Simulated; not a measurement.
# AlNi2: energy landscapes, part 2 of 2

The task, for AlNi2: slide the crystal rigidly across a (0 0 1) plane and open the crystal across a (0 0 1) plane.

DFT PBEsol, scalar-relativistic, plane waves, PAW. The steps go on from the part before.

## 6. At f = 0.100

Input file input.yaml:

```yaml
crystal:
  lattice:
    - [-1.9874494768, -3.4423634712, 0.0]
    - [1.9874494768, -3.4423634712, 0.0]
    - [-0.1987449477, -0.3442363471, 9.812088858]
  atoms:
    - { symbol: Al, position: [0.6618527235, 0.6666666667, 0.0481394317] }
    - { symbol: Al, position: [0.6118527235, 0.6666666667, 0.5481394317] }
    - { symbol: Al, position: [0.2977772765, 0.3333333333, 0.3555605683] }
    - { symbol: Al, position: [0.2477772765, 0.3333333333, 0.8555605683] }
    - { symbol: Ni, position: [0.6371048033, 0.6666666667, 0.2956186339] }
    - { symbol: Ni, position: [0.5871048033, 0.6666666667, 0.7956186339] }
    - { symbol: Ni, position: [0.3225251967, 0.3333333333, 0.1080813661] }
    - { symbol: Ni, position: [0.2725251967, 0.3333333333, 0.6080813661] }
    - { symbol: Ni, position: [-0.020185, 1.0, 0.20185] }
    - { symbol: Ni, position: [-0.070185, 1.0, 0.70185] }
    - { symbol: Ni, position: [-0.045185, 0.0, 0.45185] }
    - { symbol: Ni, position: [-0.095185, 0.0, 0.95185] }
basis:
  ecutwfc: 420
kpoints:
  mp_grid: { grid: [14, 14, 5] }
hamiltonian:
  xc: pbesol
scf:
  occupations: { method: gaussian, width: 0.15 }
output:
  forces: true
  stress: true
  eigenvalues: true
  write_density: true
  write_potential: true
  elf: true
  volumetric_format: npy
```

Launch:

```
$ dft run input.yaml --threads 2 --pin off --max-ram 5120MiB --backend cpu --events-out ev --progress --plain --runs-dir out
```

Log:

```text
Warning: RAYON_NUM_THREADS=2 ignored (pool sized by the plan → 2); use --threads N
Engine: dft, aarch64-unknown-linux-gnu
Pseudopotentials: kind: paw
Pseudopotential: Al, paw, valence charge 3, recommended cutoff 420 eV (normal), Al.paw
Pseudopotential: Ni, paw, valence charge 18, recommended cutoff 420 eV (normal), Ni.paw
Functional definition: PBEsol
  exchange = pbesol_x
  correlation = pbesol_c
Crystal: 12 atoms, lattice volume = 134.259 Å³
Basis set: ecut = 420 eV, 2657 PW (Γ), exchange–correlation on 54×54×144 points (8 copies of the dense FFT grid, shifted against one another)
Bands: 94, of which v1, the nominal top of the filled ones, is band 78 counted from 1 (77 counted from 0)
Symmetry: 1 space group operations
Space group: P1 (ITA 1), of the structure as read, at distance tolerance 5.1e-5 Å
k-points: 492 of 980 (time reversal used)
Non-local potential: Al, projectors of the file, l = 0: 2, l = 1: 2, l = 2: 1
Non-local potential: Ni, projectors of the file, l = 0: 3, l = 1: 2, l = 2: 3, l = 3: 1
PAW form: soft (Blöchl's): semilocal exchange-correlation on the pseudo side does not see the compensation charge
PAW frozen core: Al, regenerated for the run's functional, and the local potential with it (the file was generated under x = pbe(κ = 0.804, μ = 0.2195149727645171), c = pbe(β = 0.06672455060314922))
PAW frozen core: Ni, regenerated for the run's functional, and the local potential with it (the file was generated under x = pbe(κ = 0.804, μ = 0.2195149727645171), c = pbe(β = 0.06672455060314922))
PAW one-centre angular grid: Al, 110 points (default); XC on 64 Gauss nodes
PAW one-centre angular grid: Ni, 590 points (default); XC on 64 Gauss nodes
Initial density: superposition of atomic densities (neutral atoms: chi_scale 0, normalization atom), corrected by the library's trained network
Initial wavefunctions: pseudopotential atomic-orbital guess
Functional: x = pbesol(κ = 0.804, μ = 0.12345679012345678), c = pbesol(β = 0.046)
SCF iter   1: F=—  HF=-48543.798495 eV  |F-HF|=—  |Δ(HF+E_count)|=         —  Δρ=2.48e-2  dr2=5.17e-1  ethr=1.77e-3  ⟨swp⟩=5.2  Hψ=167984  notcnv=0  defer=482
preconditioner: auto → Kerker (q_TF=auto, 2.797 Å⁻¹)  [metal: Δε(μ)=0.002 eV  Ē_g=6.902 eV  σ=0.150 eV  W_gap=0.01  n_scr=50 (ndim 8)  ℏωp=30.7 eV  f_vac=0.000  D(μ)=7.01/eV (n_scr^D=50)]
SCF iter   2: F=—  HF=-48543.732610 eV  |F-HF|=—  |Δ(HF+E_count)|=   6.59e-2  Δρ=6.48e-3  dr2=4.62e-2  ethr=3.32e-4  ⟨swp⟩=2.9  Hψ=92380  notcnv=0  defer=3712
SCF iter   3: F=—  HF=-48543.727602 eV  |F-HF|=—  |Δ(HF+E_count)|=   5.01e-3  Δρ=1.79e-3  dr2=4.72e-3  ethr=2.96e-5  ⟨swp⟩=1.0  Hψ=42807  notcnv=0  defer=3712
SCF iter   4: F=—  HF=-48543.726929 eV  |F-HF|=—  |Δ(HF+E_count)|=   6.73e-4  Δρ=3.63e-4  dr2=1.21e-4  ethr=3.03e-6  ⟨swp⟩=2.0  Hψ=59797  notcnv=0  defer=3712
SCF iter   5: F=—  HF=-48543.726960 eV  |F-HF|=—  |Δ(HF+E_count)|=   3.09e-5  Δρ=1.28e-4  dr2=1.31e-5  ethr=7.76e-8  ⟨swp⟩=2.1  Hψ=67823  notcnv=0  defer=3712
SCF iter   6: F=—  HF=-48543.726872 eV  |F-HF|=—  |Δ(HF+E_count)|=   8.83e-5  Δρ=6.24e-5  dr2=6.23e-6  ethr=8.42e-9  ⟨swp⟩=2.0  Hψ=72334  notcnv=0  defer=3712
SCF iter   7: F=—  HF=-48543.726871 eV  |F-HF|=—  |Δ(HF+E_count)|=   4.05e-7  Δρ=2.12e-5  dr2=6.74e-7  ethr=3.99e-9  ⟨swp⟩=1.0  Hψ=42493  notcnv=0  defer=3712
```

Run time: 5.2 min. Hardware: 2 threads of Arm Neoverse V2, shared host.

The run hit its time limit, so its numbers aren't used.

## 7. Results of the scan

| point | energy above the reference (meV/cell) | pressure (GPa) | largest force (eV/Å) |
| --- | --- | --- | --- |
| f = 0.200 | 1835.1 | 5.6 | 6.61 |
| f = 0.400 | 8857.2 | 20.8 | 25.00 |

## 8. Next: pulling the crystal apart

The cut lies on the cell's a–b face, a (0 0 1) plane of area 13.68 Å², between layers 0.94 Å apart (Ni below, Al above); the cell is 9.8 Å thick. Vector c is lengthened by d along the normal with the atoms' Cartesian places fixed: one unrelaxed cut per cell.

## 9. d = 1.00 Å

Input file input.yaml:

```yaml
crystal:
  lattice:
    - [-1.9874494768, -3.4423634712, 0.0]
    - [1.9874494768, -3.4423634712, 0.0]
    - [0.0, 0.0, 10.812088858]
  atoms:
    - { symbol: Al, position: [0.6666666667, 0.6666666667, 0.0436870606] }
    - { symbol: Al, position: [0.6666666667, 0.6666666667, 0.4974425276] }
    - { symbol: Al, position: [0.3333333333, 0.3333333333, 0.3226751034] }
    - { symbol: Al, position: [0.3333333333, 0.3333333333, 0.7764305704] }
    - { symbol: Ni, position: [0.6666666667, 0.6666666667, 0.2682771426] }
    - { symbol: Ni, position: [0.6666666667, 0.6666666667, 0.7220326096] }
    - { symbol: Ni, position: [0.3333333333, 0.3333333333, 0.0980850215] }
    - { symbol: Ni, position: [0.3333333333, 0.3333333333, 0.5518404885] }
    - { symbol: Ni, position: [0.0, 1.0, 0.183181082] }
    - { symbol: Ni, position: [0.0, 1.0, 0.636936549] }
    - { symbol: Ni, position: [0.0, 0.0, 0.4100588155] }
    - { symbol: Ni, position: [0.0, 0.0, 0.8638142825] }
basis:
  ecutwfc: 420
kpoints:
  mp_grid: { grid: [14, 14, 5] }
hamiltonian:
  xc: pbesol
scf:
  occupations: { method: gaussian, width: 0.15 }
output:
  forces: true
  stress: true
  eigenvalues: true
```

Launch:

```
$ dft run input.yaml --threads 2 --pin off --max-ram 5120MiB --backend cpu --events-out ev --progress --plain --runs-dir out
```

Log, cut to the lines that bear on the results:

```text
Warning: RAYON_NUM_THREADS=2 ignored (pool sized by the plan → 2); use --threads N
[...]
Pseudopotentials: kind: paw
Pseudopotential: Al, paw, valence charge 3, recommended cutoff 420 eV (normal), Al.paw
Pseudopotential: Ni, paw, valence charge 18, recommended cutoff 420 eV (normal), Ni.paw
Functional definition: PBEsol
[...]
Crystal: 12 atoms, lattice volume = 147.942 Å³
Basis set: ecut = 420 eV, 2917 PW (Γ), exchange–correlation on 54×54×150 points (8 copies of the dense FFT grid, shifted against one another)
Bands: 94, of which v1, the nominal top of the filled ones, is band 78 counted from 1 (77 counted from 0)
Symmetry: 6 space group operations
Space group: P3m1 (ITA 156), of the structure as read, at distance tolerance 5.3e-5 Å
k-points: 104 of 980 (time reversal used)
[...]
SCF converged after 10 iterations
Free energy (F): -48542.010341 eV
[...]
E sigma→0 (E₀):  -48541.972601 eV
Entropy (-TS):   -0.075481 eV (-6.290 meV/atom)
Fermi energy:    13.794278 eV
[...]
--- Forces (eV/Å), atoms counted from 1 ---
  atom   1  Al    -0.00000000     0.00000000    -1.04110833
  atom   2  Al     0.00000000     0.00000000     0.12781036
  atom   3  Al    -0.00000000    -0.00000000    -0.16819319
  atom   4  Al     0.00000000    -0.00000000     0.70012798
  atom   5  Ni    -0.00000000    -0.00000000    -0.03087342
  atom   6  Ni    -0.00000000    -0.00000000     0.32297376
  atom   7  Ni     0.00000000     0.00000000    -0.03094478
  atom   8  Ni     0.00000000     0.00000000    -0.06518469
[...]
--- Stress (GPa, compression-positive) ---
       -3.358388       0.000000      -0.000000
        0.000000      -3.358388      -0.000000
       -0.000000      -0.000000     -10.471077
  P = ⅓ Tr σ = -5.7293 GPa (-57.293 kbar)
--- Band table (eV; the first three rows and the last of 104) ---
[...]
```

It took 84 s on 2 threads of Arm Neoverse V2, shared host; peak memory 1.1 GiB.

## 10. Point d = 3.00 Å

Input file input.yaml:

```yaml
crystal:
  lattice:
    - [-1.9874494768, -3.4423634712, 0.0]
    - [1.9874494768, -3.4423634712, 0.0]
    - [0.0, 0.0, 12.812088858]
  atoms:
    - { symbol: Al, position: [0.6666666667, 0.6666666667, 0.0368673982] }
    - { symbol: Al, position: [0.6666666667, 0.6666666667, 0.4197904705] }
    - { symbol: Al, position: [0.3333333333, 0.3333333333, 0.2723046905] }
    - { symbol: Al, position: [0.3333333333, 0.3333333333, 0.6552277628] }
    - { symbol: Ni, position: [0.6666666667, 0.6666666667, 0.2263983911] }
    - { symbol: Ni, position: [0.6666666667, 0.6666666667, 0.6093214635] }
    - { symbol: Ni, position: [0.3333333333, 0.3333333333, 0.0827736975] }
    - { symbol: Ni, position: [0.3333333333, 0.3333333333, 0.4656967699] }
    - { symbol: Ni, position: [0.0, 1.0, 0.1545860443] }
    - { symbol: Ni, position: [0.0, 1.0, 0.5375091167] }
    - { symbol: Ni, position: [0.0, 0.0, 0.3460475805] }
    - { symbol: Ni, position: [0.0, 0.0, 0.7289706529] }
basis:
  ecutwfc: 420
kpoints:
  mp_grid: { grid: [14, 14, 5] }
hamiltonian:
  xc: pbesol
scf:
  occupations: { method: gaussian, width: 0.15 }
output:
  forces: true
  stress: true
  eigenvalues: true
```

Launch:

```
$ dft run input.yaml --threads 2 --pin off --max-ram 5120MiB --backend cpu --events-out ev --progress --plain --runs-dir out
```

Log:

```text
Warning: RAYON_NUM_THREADS=2 ignored (pool sized by the plan → 2); use --threads N
Engine: dft, aarch64-unknown-linux-gnu
Pseudopotentials: kind: paw
Pseudopotential: Al, paw, valence charge 3, recommended cutoff 420 eV (normal), Al.paw
Pseudopotential: Ni, paw, valence charge 18, recommended cutoff 420 eV (normal), Ni.paw
Functional definition: PBEsol
  exchange = pbesol_x
  correlation = pbesol_c
Crystal: 12 atoms, lattice volume = 175.308 Å³
Basis set: ecut = 420 eV, 3475 PW (Γ), exchange–correlation on 54×54×180 points (8 copies of the dense FFT grid, shifted against one another)
Bands: 94, of which v1, the nominal top of the filled ones, is band 78 counted from 1 (77 counted from 0)
Symmetry: 6 space group operations
Space group: P3m1 (ITA 156), of the structure as read, at distance tolerance 5.6e-5 Å
k-points: 104 of 980 (time reversal used)
Non-local potential: Al, projectors of the file, l = 0: 2, l = 1: 2, l = 2: 1
Non-local potential: Ni, projectors of the file, l = 0: 3, l = 1: 2, l = 2: 3, l = 3: 1
PAW form: soft (Blöchl's): semilocal exchange-correlation on the pseudo side does not see the compensation charge
PAW frozen core: Al, regenerated for the run's functional, and the local potential with it (the file was generated under x = pbe(κ = 0.804, μ = 0.2195149727645171), c = pbe(β = 0.06672455060314922))
PAW frozen core: Ni, regenerated for the run's functional, and the local potential with it (the file was generated under x = pbe(κ = 0.804, μ = 0.2195149727645171), c = pbe(β = 0.06672455060314922))
PAW one-centre angular grid: Al, 110 points (default); XC on 64 Gauss nodes
PAW one-centre angular grid: Ni, 590 points (default); XC on 64 Gauss nodes
Initial density: superposition of atomic densities (neutral atoms: chi_scale 0, normalization atom), corrected by the library's trained network
Initial wavefunctions: pseudopotential atomic-orbital guess
Functional: x = pbesol(κ = 0.804, μ = 0.12345679012345678), c = pbesol(β = 0.046)
SCF iter   1: F=—  HF=-48540.041889 eV  |F-HF|=—  |Δ(HF+E_count)|=         —  Δρ=2.37e-2  dr2=1.03e0  ethr=1.77e-3  ⟨swp⟩=5.8  Hψ=37244  notcnv=0  defer=39
preconditioner: auto → LDOS  [metal: Δε(μ)=0.005 eV  Ē_g=6.044 eV  σ=0.150 eV  W_gap=0.02  n_scr=52 (ndim 8)  ℏωp=26.9 eV  f_vac=0.151  D(μ)=7.39/eV (n_scr^D=64)  β→1.0]
SCF iter   2: F=—  HF=-48540.333760 eV  |F-HF|=—  |Δ(HF+E_count)|=   2.92e-1  Δρ=4.87e-2  dr2=2.44e0  ethr=6.59e-4  ⟨swp⟩=3.0  Hψ=20250  notcnv=0  defer=862  recentre
SCF iter   3: F=—  HF=-48539.970687 eV  |F-HF|=—  |Δ(HF+E_count)|=   3.63e-1  Δρ=7.00e-3  dr2=7.21e-2  ethr=6.59e-4  ⟨swp⟩=2.0  Hψ=14182  notcnv=0  defer=862
SCF iter   4: F=—  HF=-48539.963525 eV  |F-HF|=—  |Δ(HF+E_count)|=   7.16e-3  Δρ=1.77e-3  dr2=5.29e-3  ethr=4.62e-5  ⟨swp⟩=2.5  Hψ=14556  notcnv=0  defer=856
SCF iter   5: F=—  HF=-48539.963234 eV  |F-HF|=—  |Δ(HF+E_count)|=   2.91e-4  Δρ=6.87e-4  dr2=6.14e-4  ethr=3.39e-6  ⟨swp⟩=2.0  Hψ=11488  notcnv=0  defer=856
SCF iter   6: F=—  HF=-48539.963247 eV  |F-HF|=—  |Δ(HF+E_count)|=   1.29e-5  Δρ=3.82e-4  dr2=2.17e-4  ethr=3.93e-7  ⟨swp⟩=2.0  Hψ=11890  notcnv=0  defer=856
SCF iter   7: F=—  HF=-48539.963245 eV  |F-HF|=—  |Δ(HF+E_count)|=   1.77e-6  Δρ=1.44e-4  dr2=3.75e-5  ethr=1.39e-7  ⟨swp⟩=2.4  Hψ=12445  notcnv=0  defer=856
SCF iter   8: F=—  HF=-48539.963172 eV  |F-HF|=—  |Δ(HF+E_count)|=   7.34e-5  Δρ=6.05e-5  dr2=6.02e-6  ethr=2.40e-8  ⟨swp⟩=2.2  Hψ=13167  notcnv=0  defer=856
SCF iter   9: F=—  HF=-48539.963172 eV  |F-HF|=—  |Δ(HF+E_count)|=   4.18e-7  Δρ=3.10e-5  dr2=2.16e-6  ethr=3.86e-9  ⟨swp⟩=2.0  Hψ=10751  notcnv=0  defer=856
SCF iter  10: F=—  HF=-48539.963173 eV  |F-HF|=—  |Δ(HF+E_count)|=   1.84e-7  Δρ=1.97e-5  dr2=6.46e-7  ethr=1.39e-9  ⟨swp⟩=1.9  Hψ=11139  notcnv=0  defer=856
SCF iter  11: F=—  HF=-48539.963173 eV  |F-HF|=—  |Δ(HF+E_count)|=   1.89e-8  Δρ=8.08e-6  dr2=1.00e-7  ethr=4.14e-10  ⟨swp⟩=2.0  Hψ=11714  notcnv=0  defer=856
```

Wall time 1.9 min (2 threads of Arm Neoverse V2, shared host).

It was stopped at the time limit.

## 11. The scan collected

| point | energy above the reference (meV/cell) | pressure (GPa) | largest force (eV/Å) |
| --- | --- | --- | --- |
| d = 1.00 Å | 2080.5 | -5.7 | 1.04 |

## 12. Outcome

What follows sums up all 2 parts.

```
                                     quantity                          value
     points finished (sliding across a plane)                              2
   costliest of them (sliding across a plane)   8857.2 meV/cell at f = 0.400
  points finished (pulling the crystal apart)                              1
costliest of them (pulling the crystal apart)  2080.5 meV/cell at d = 1.00 Å
```

**Reading.** Sliding across a plane: these few points are not enough to trace the curve. Pulling the crystal apart: these few points are not enough to trace the curve. The final runs have no spin polarisation, so a magnetic state may lie lower. Where forces pass 15 eV/Å atoms stand far too close, the PAW spheres overlap strongly and those numbers are rough.
